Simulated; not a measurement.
# Si2Br3: from a guess to a relaxed structure, part 3 of 3

The task: take a trial cell of Si2Br3 to zero force and stress.

DFT PBE, scalar-relativistic, plane waves, PAW. Earlier steps stand in the parts before.

### 4 Full relaxation

The end of the coarse run is made exact in the group found at a tolerance of 0.06 Å and reduced to its primitive cell.

The input, input.yaml:

```yaml
crystal:
  lattice:
    - [4.3601487641, 0.0, 0.0]
    - [-2.180074382, 3.775999594, 0.0]
    - [0.0, 0.0, 9.3777385114]
  atoms:
    - { symbol: Si, position: [0.6666666667, 0.3333333333, 0.5] }
    - { symbol: Si, position: [0.3333333333, 0.6666666667, 0.0] }
    - { symbol: Br, position: [0.0, 0.0, 0.6767345205] }
    - { symbol: Br, position: [0.0, 0.0, 0.3232654795] }
    - { symbol: Br, position: [0.6666666667, 0.3333333333, 0.0] }
basis:
  ecutwfc: 420
kpoints:
  mp_grid: { grid: [12, 12, 4] }
hamiltonian:
  xc: pbe
scf:
  occupations: { method: gaussian, width: 0.1 }
output:
  forces: true
  stress: true
  eigenvalues: true
relax:
  adjacent_minimum: "off"
  f_tol: 0.01
  max_steps: 80
  cell: { stress_tol: 0.05 }
```

Command:

```bash
$ dft run input.yaml --threads 1 --pin off --max-ram 2560MiB --backend cpu --events-out ev --progress --plain --runs-dir out
```

Standard output:

```text
Warning: RAYON_NUM_THREADS=1 ignored (pool sized by the plan → 1); use --threads N
Engine: dft, x86_64-unknown-linux-gnu
Pseudopotentials: kind: paw
Pseudopotential: Si, paw, valence charge 4, recommended cutoff 420 eV (normal), Si.paw
Pseudopotential: Br, paw, valence charge 7, recommended cutoff 420 eV (normal), Br.paw
Functional definition: PBE
  parameter kappa = 0.804
  parameter beta = 0.06672455060314922
  exchange = pbe_x(kappa = kappa, mu = beta*pi^2/3)
  correlation = pbe_c(beta = beta)
Crystal: 5 atoms, lattice volume = 154.394 Å³
Basis set: ecut = 420 eV, 3049 PW (Γ), exchange–correlation on 60×60×128 points (8 copies of the dense FFT grid, shifted against one another)
Bands: 20, of which v1, the nominal top of the filled ones, is band 15 counted from 1 (14 counted from 0)
Symmetry: 12 space group operations
Space group: P-6m2 (ITA 187), of the structure as read, at distance tolerance 5.4e-5 Å
k-points: 57 of 576 (time reversal used)
Non-local potential: Si, projectors of the file, l = 0: 2, l = 1: 2, l = 2: 2
Non-local potential: Br, projectors of the file, l = 0: 2, l = 1: 2, l = 2: 2
PAW form: soft (Blöchl's): semilocal exchange-correlation on the pseudo side does not see the compensation charge
PAW one-centre angular grid: Si, 110 points (default); XC on 64 Gauss nodes
PAW one-centre angular grid: Br, 110 points (default); XC on 64 Gauss nodes
Initial density: superposition of atomic densities (neutral atoms: chi_scale 0, normalization atom), corrected by the library's trained network
Initial wavefunctions: pseudopotential atomic-orbital guess
Functional: x = pbe(κ = 0.804, μ = 0.2195149727645171), c = pbe(β = 0.06672455060314922)
SCF iter   1: F=—  HF=-9619.363706 eV  |F-HF|=—  |Δ(HF+E_count)|=         —  Δρ=7.60e-3  dr2=2.51e-1  ethr=1.77e-3  ⟨swp⟩=6.6  Hψ=6445  notcnv=0
preconditioner: auto → Kerker (q_TF=auto, 2.065 Å⁻¹)  [metal: Δε(μ)=0.030 eV  Ē_g=5.905 eV  σ=0.100 eV  W_gap=0.17  n_scr=24 (ndim 8)  ℏωp=14.3 eV  f_vac=0.000  D(μ)=2.06/eV (n_scr^D=4)]
SCF iter   2: F=—  HF=-9619.332081 eV  |F-HF|=—  |Δ(HF+E_count)|=   3.16e-2  Δρ=4.43e-3  dr2=9.74e-2  ethr=8.67e-4  ⟨swp⟩=1.3  Hψ=1615  notcnv=0  defer=2
SCF iter   3: F=—  HF=-9619.316843 eV  |F-HF|=—  |Δ(HF+E_count)|=   1.52e-2  Δρ=1.25e-3  dr2=4.03e-3  ethr=3.36e-4  ⟨swp⟩=1.9  Hψ=1273  notcnv=0  defer=3
SCF iter   4: F=—  HF=-9619.317912 eV  |F-HF|=—  |Δ(HF+E_count)|=   1.07e-3  Δρ=5.55e-4  dr2=2.99e-3  ethr=1.39e-5  ⟨swp⟩=2.1  Hψ=2031  notcnv=0  defer=3
SCF iter   5: F=—  HF=-9619.317990 eV  |F-HF|=—  |Δ(HF+E_count)|=   7.81e-5  Δρ=1.84e-4  dr2=2.11e-4  ethr=1.03e-5  ⟨swp⟩=1.4  Hψ=1118  notcnv=0  defer=4
SCF iter   6: F=—  HF=-9619.318109 eV  |F-HF|=—  |Δ(HF+E_count)|=   1.19e-4  Δρ=8.14e-5  dr2=5.46e-5  ethr=7.26e-7  ⟨swp⟩=2.0  Hψ=1755  notcnv=0  defer=4
SCF iter   7: F=—  HF=-9619.318145 eV  |F-HF|=—  |Δ(HF+E_count)|=   3.59e-5  Δρ=2.21e-5  dr2=2.76e-6  ethr=1.88e-7  ⟨swp⟩=2.2  Hψ=1566  notcnv=0  defer=15
SCF iter   8: F=—  HF=-9619.318147 eV  |F-HF|=—  |Δ(HF+E_count)|=   1.91e-6  Δρ=7.67e-6  dr2=3.18e-7  ethr=9.52e-9  ⟨swp⟩=2.1  Hψ=1771  notcnv=0  defer=15
SCF iter   9: F=—  HF=-9619.318147 eV  |F-HF|=—  |Δ(HF+E_count)|=   1.90e-7  Δρ=5.13e-6  dr2=2.44e-7  ethr=3.45e-10  ⟨swp⟩=9.8  Hψ=6130  notcnv=0
SCF iter  10: F=-9619.318147 eV  HF=-9619.318147 eV  |F-HF|=4.91e-9  |Δ(HF+E_count)|=   1.05e-8  Δρ=1.09e-6  dr2=1.15e-8  ethr=3.45e-10  ⟨swp⟩=3.4  Hψ=4091  notcnv=0
SCF 1 converged in 10 iterations: F = -9619.318147 eV  dr2 = 1.15e-8
relax step   1: F+E_penalty+E_count = -9619.31814673 eV  Δ(F+E_penalty+E_count) = +0.000e0 eV  max|allowed force component| = 2.522e-2 eV/Å  Δτ_max = 0.0000 Å  P = +0.055 GPa  Ω = 154.394 Å³  (10 SCF iters, dr2 threshold 1.00e-7 eV, accepted)
Crystal: 5 atoms, lattice volume = 155.100 Å³
Initial density: handed on by an earlier stage of this run
Initial wavefunctions: those handed on with the density
iter 1 solved again at ethr=6.55e-7 eV; its pass at ethr=3.10e-3 eV (dr2=1.90e-4 eV) is discarded
SCF iter   1: F=—  HF=-9619.318405 eV  |F-HF|=—  |Δ(HF+E_count)|=         —  Δρ=2.07e-4  dr2=1.94e-4  ethr=6.55e-7  ⟨swp⟩=3.1  Hψ=7033  notcnv=0
preconditioner: auto → Kerker (q_TF=auto, 2.063 Å⁻¹)  [metal: Δε(μ)=0.015 eV  Ē_g=5.923 eV  σ=0.100 eV  W_gap=0.09  n_scr=24 (ndim 8)  ℏωp=14.3 eV  f_vac=0.002  D(μ)=2.97/eV (n_scr^D=22)]
SCF iter   2: F=—  HF=-9619.318382 eV  |F-HF|=—  |Δ(HF+E_count)|=   2.24e-5  Δρ=1.11e-4  dr2=5.97e-5  ethr=6.55e-7  ⟨swp⟩=1.0  Hψ=1140  notcnv=0
SCF iter   3: F=—  HF=-9619.318399 eV  |F-HF|=—  |Δ(HF+E_count)|=   1.66e-5  Δρ=2.33e-5  dr2=7.23e-6  ethr=2.06e-7  ⟨swp⟩=2.4  Hψ=1780  notcnv=0
SCF iter   4: F=—  HF=-9619.318393 eV  |F-HF|=—  |Δ(HF+E_count)|=   5.92e-6  Δρ=1.22e-5  dr2=1.41e-6  ethr=2.49e-8  ⟨swp⟩=1.2  Hψ=1171  notcnv=0
SCF iter   5: F=—  HF=-9619.318393 eV  |F-HF|=—  |Δ(HF+E_count)|=   1.08e-7  Δρ=4.86e-6  dr2=1.30e-7  ethr=4.85e-9  ⟨swp⟩=2.3  Hψ=1711  notcnv=0
SCF iter   6: F=-9619.318393 eV  HF=-9619.318393 eV  |F-HF|=1.12e-8  |Δ(HF+E_count)|=   4.82e-8  Δρ=1.70e-6  dr2=1.08e-8  ethr=1.37e-10  ⟨swp⟩=5.2  Hψ=4626  notcnv=0
SCF 2 converged in 6 iterations: F = -9619.318393 eV  dr2 = 1.08e-8
relax step   2: F+E_penalty+E_count = -9619.31839304 eV  Δ(F+E_penalty+E_count) = -2.463e-4 eV  max|allowed force component| = 1.105e-2 eV/Å  Δτ_max = 0.0104 Å  P = +0.014 GPa  Ω = 155.100 Å³  energy of the carried Pulay correction = -4.140e-5 eV  (6 SCF iters, dr2 threshold 3.97e-8 eV, accepted)
Crystal: 5 atoms, lattice volume = 155.165 Å³
iter 1 solved again at ethr=9.92e-9 eV; its pass at ethr=3.10e-3 eV (dr2=2.88e-6 eV) is discarded
SCF iter   1: F=—  HF=-9619.318402 eV  |F-HF|=—  |Δ(HF+E_count)|=         —  Δρ=3.11e-5  dr2=2.35e-6  ethr=9.92e-9  ⟨swp⟩=3.0  Hψ=7782  notcnv=0
preconditioner: auto → Kerker (q_TF=auto, 2.063 Å⁻¹)  [metal: Δε(μ)=0.015 eV  Ē_g=5.922 eV  σ=0.100 eV  W_gap=0.09  n_scr=24 (ndim 8)  ℏωp=14.3 eV  f_vac=0.002  D(μ)=2.99/eV (n_scr^D=22)]
SCF iter   2: F=—  HF=-9619.318429 eV  |F-HF|=—  |Δ(HF+E_count)|=   2.67e-5  Δρ=1.78e-5  dr2=1.16e-6  ethr=8.11e-9  ⟨swp⟩=1.0  Hψ=1140  notcnv=0
SCF iter   3: F=—  HF=-9619.318429 eV  |F-HF|=—  |Δ(HF+E_count)|=   2.25e-7  Δρ=3.87e-6  dr2=1.49e-7  ethr=4.00e-9  ⟨swp⟩=2.6  Hψ=1779  notcnv=0
SCF iter   4: F=—  HF=-9619.318429 eV  |F-HF|=—  |Δ(HF+E_count)|=   1.14e-8  Δρ=1.62e-6  dr2=3.49e-8  ethr=5.15e-10  ⟨swp⟩=1.7  Hψ=1563  notcnv=0
SCF iter   5: F=-9619.318429 eV  HF=-9619.318429 eV  |F-HF|=3.78e-10  |Δ(HF+E_count)|=  9.06e-10  Δρ=6.63e-7  dr2=2.46e-9  ethr=3.20e-11  ⟨swp⟩=5.0  Hψ=4270  notcnv=0
SCF 3 converged in 5 iterations: F = -9619.318429 eV  dr2 = 2.46e-9
relax step   3: F+E_penalty+E_count = -9619.31842891 eV  Δ(F+E_penalty+E_count) = -3.588e-5 eV  max|allowed force component| = 2.079e-3 eV/Å  Δτ_max = 0.0006 Å  P = +0.007 GPa  Ω = 155.165 Å³  energy of the carried Pulay correction = -4.520e-5 eV  (5 SCF iters, dr2 threshold 9.27e-9 eV, accepted)
Initial wavefunctions: pseudopotential atomic-orbital guess (no wavefunctions were taken with the density)
iter 1 solved again at ethr=1.75e-7 eV; its pass at ethr=3.10e-3 eV (dr2=5.07e-5 eV) is discarded
SCF iter   1: F=—  HF=-9619.318446 eV  |F-HF|=—  |Δ(HF+E_count)|=         —  Δρ=2.47e-6  dr2=7.35e-9  ethr=1.75e-7  ⟨swp⟩=4.3  Hψ=10916  notcnv=0
eigensolver tolerance schedule: the retry pair's looser diagonalisation over-reported the residual by 6904.40 of it (diagonalisation noise at 0.64 of the residual, at the tolerance the schedule requests for it); recorded, not acted on — ethr = c·dr2/N_el stays at c = 1.0e-1
SCF iter   2: F=—  HF=-9619.318472 eV  |F-HF|=—  |Δ(HF+E_count)|=   2.62e-5  Δρ=1.44e-6  dr2=1.87e-9  ethr=2.53e-11  ⟨swp⟩=3.8  Hψ=3001  notcnv=0
SCF iter   3: F=—  HF=-9619.318472 eV  |F-HF|=—  |Δ(HF+E_count)|=   1.55e-8  Δρ=7.18e-7  dr2=1.15e-9  ethr=6.44e-12  ⟨swp⟩=1.7  Hψ=1483  notcnv=0
SCF iter   4: F=—  HF=-9619.318472 eV  |F-HF|=—  |Δ(HF+E_count)|=   3.70e-9  Δρ=3.69e-7  dr2=5.74e-10  ethr=3.96e-12  ⟨swp⟩=2.1  Hψ=1775  notcnv=0
SCF iter   5: F=—  HF=-9619.318472 eV  |F-HF|=—  |Δ(HF+E_count)|=  4.67e-10  Δρ=2.24e-7  dr2=1.59e-10  ethr=1.98e-12  ⟨swp⟩=1.5  Hψ=1381  notcnv=0
SCF iter   6: F=-9619.318472 eV  HF=-9619.318472 eV  |F-HF|=3.64e-12  |Δ(HF+E_count)|=  1.64e-11  Δρ=9.56e-8  dr2=1.66e-11  ethr=1.00e-12  ⟨swp⟩=4.1  Hψ=4528  notcnv=0
SCF 4 converged in 6 iterations: F = -9619.318472 eV  dr2 = 1.66e-11
relax step   4: F+E_penalty+E_count = -9619.31847214 eV  Δ(F+E_penalty+E_count) = -4.323e-5 eV  max|allowed force component| = 2.065e-3 eV/Å  Δτ_max = 0.0000 Å  P = +0.007 GPa  Ω = 155.165 Å³  stress off target by 2.52e-2 GPa  SCF on the basis re-selected at this cell (its energy is not comparable with the rows above)  (6 SCF iters)
basis re-selected at this cell: Δ(F+E_penalty+E_count) = -4.323e-5 eV, ΔP = -0.000 GPa vs the last step (what re-selecting the basis moved, of the pressure what is left beyond the Pulay correction that the steps carried, after the strain that the cell walked since its last selection, with what the two solves' SCF thresholds leave and, on support functions, any second-order correction that the steps lacked; it is no measure of the basis error at this ecutwfc). This SCF's stress stands 2.52e-2 GPa from its target on what of the cell is left free (relax.cell.stress_tol is 5.00e-2 GPa) and its largest allowed force component is 2.06e-3 eV/Å (relax.f_tol is 1.00e-2 eV/Å): within both
SCF converged after 6 iterations
Free energy (F): -9619.318472 eV
Harris-Foulkes:  -9619.318472 eV  (|F-HF|=3.64e-12)
Internal energy: -9619.303539 eV  (E = F + TS)
E sigma→0 (E₀):  -9619.311005 eV
Entropy (-TS):   -0.014934 eV (-2.987 meV/atom)
Fermi energy:    4.341320 eV
--- Per-component energies (eV) ---
  E_band       = -78.372858
  E_kinetic    = 465.985551
  E_local      = -782.030099  (includes V_loc(G=0)·N_el)
  E_nonlocal   = 264.607720
  E_hartree    = 202.566514
  E_xc         = -896.835388
  E_vxc        = -394.494977  (∫ρ·V_xc dr)
  E_paw        = -7763.172478  (= ΣΔE_a)
  E_vpaw       = -37.574132  (= ΣTr[D̂ρ^β])
  E_aug_tail   = 0.000018  (compensation charges beyond the density's cutoff)
  E_ewald      = -1110.425377
  E_smearing   = -0.014934  (= −TS)
  E_closure    = 0.000000  (closes the sum)
  Σ components = -9619.318472   (vs F -9619.318472, Δ=0.00e0)
--- Forces (eV/Å), atoms counted from 1 ---
  atom   1  Si     0.00000000     0.00000000     0.00000000
  atom   2  Si     0.00000000     0.00000000     0.00000000
  atom   3  Br    -0.00000000    -0.00000000     0.00206460
  atom   4  Br    -0.00000000    -0.00000000    -0.00206460
  atom   5  Br    -0.00000000     0.00000000    -0.00000000
  max |Σ_I F_I| component: 8.14e-16 eV/Å
--- Stress (GPa, compression-positive) ---
       -0.002759       0.000000      -0.000000
        0.000000      -0.002759      -0.000000
       -0.000000      -0.000000       0.025192
  P = ⅓ Tr σ = 0.0066 GPa (0.066 kbar)
--- Band table (eV; the first three rows and the last of 57) ---
  k-point 0: bands = ["-13.1243", "-11.6769", "-11.2374", "-3.6911", "-1.6368", "-1.5110", "-1.5110", "-0.9681", "0.5303", "0.5303", "1.0150", "1.2450", "1.2450", "1.5674", "4.2775", "4.6843", "4.6843", "5.1288", "5.1288", "5.9554"]
  k-point 1: bands = ["-13.1235", "-11.6847", "-11.2296", "-3.6956", "-1.6480", "-1.5108", "-1.5108", "-0.9703", "0.5320", "0.5320", "1.1218", "1.2404", "1.2404", "1.5143", "4.2197", "4.7305", "4.7305", "5.0843", "5.0843", "5.8593"]
  k-point 2: bands = ["-13.1227", "-11.6922", "-11.2221", "-3.7000", "-1.6589", "-1.5107", "-1.5107", "-0.9725", "0.5337", "0.5337", "1.2357", "1.2357", "1.3174", "1.3732", "4.1591", "4.7931", "4.7931", "5.0234", "5.0234", "5.7770"]
  k-point 56: bands = ["-12.7878", "-11.4505", "-11.0902", "-4.9534", "-4.0122", "-2.7121", "-0.8282", "-0.6477", "-0.2389", "-0.1925", "0.4637", "1.7309", "2.0248", "3.1547", "3.7519", "5.3988", "5.4218", "5.4265", "5.9401", "8.1375"]
--- Relaxed structure (3 steps of the walk, 3 accepted, 1 SCFs on fresh bases) ---
  F+E_penalty+E_count = -9619.31847214 eV   max|allowed force component| = 2.065e-3 eV/Å   (the final SCF, on the basis selected at the relaxed cell)
  cell:  # Å, volume = 155.1646 Å³
    - [4.364796285466344, -2.8898218544283926e-11, 0.0]
    - [-2.1823981427081454, 3.7800244655722577, 0.0]
    - [0.0, 0.0, 9.40446692762098]
  atoms:
    - { symbol: Si, position: [0.6666666666666666, 0.33333333333333315, 0.49999999999999994] }
    - { symbol: Si, position: [0.33333333333333337, 0.6666666666666665, 0.0] }
    - { symbol: Br, position: [1.5543122343879756e-17, -8.881784196952782e-17, 0.6756832125517723] }
    - { symbol: Br, position: [1.5543122343879756e-17, -8.881784196952782e-17, 0.32431678744822745] }
    - { symbol: Br, position: [0.6666666666666666, 0.33333333333333315, 0.0] }
```

Wall time 2 min (1 thread of Intel Xeon at 2.50GHz (Skylake/Cascade Lake), shared host); peak memory 0.48 GiB.

Step by step:

```
step  E - E(step 1) (eV/cell)  largest force component (eV/Å)  pressure (GPa)  volume (Å³)
   1                   0.0000                          0.0252            0.05       154.39
   2                  -0.0002                          0.0111            0.01       155.10
   3                  -0.0003                          0.0021            0.01       155.16
   4                  -0.0003                          0.0021            0.01       155.16
```

Step 1 is the start. Step 4 repeats the geometry before it on a plane-wave basis chosen anew for that cell, so its energy need not be comparable with the rows above.

|  | before | after | change |
| --- | --- | --- | --- |
| a (Å) | 4.360 | 4.365 | +0.1 % |
| b (Å) | 4.360 | 4.365 | +0.1 % |
| c (Å) | 9.378 | 9.404 | +0.3 % |
| volume (Å³/atom) | 30.88 | 31.03 | +0.5 % |
| shortest distance (Å) | 2.517 | 2.520 | +0.1 % |
| space group (0.01 Å) | P-6m2 | P-6m2 | same |

Forces and stress were held to the start's 12 operations: a distortion of lower symmetry was not tested.

### 5 Summary of results

The summary covers parts 1 to 3. Changes of volume or cell count from the first structure of part 1.

```
                              quantity                                                                       value
symmetry at the end (tolerance 0.05 Å)                                                 space group P-6m2 (No. 187)
                     conventional cell  a = 4.365 Å, b = 4.365 Å, c = 9.404 Å, α = 90.00°, β = 90.00°, γ = 120.00°
                                volume                                                               31.03 Å³/atom
              energy over the elements                                                               +0.37 eV/atom
                       gap on the mesh                                                                none (metal)
```

In words: The space group P-6m2 (No. 187) is kept, and the volume per atom grows by 23.6 % from the first guess. The formation energy is positive, so the separate elements lie lower. No finished test with a distortion of lower symmetry is shown, so the end may be a saddle point. The final runs have no spin polarisation, so no magnetic state was tried and one may lie lower. Layers here are held mostly by dispersion, which this level lacks, so their spacing and the stiffness across them are unreliable there.
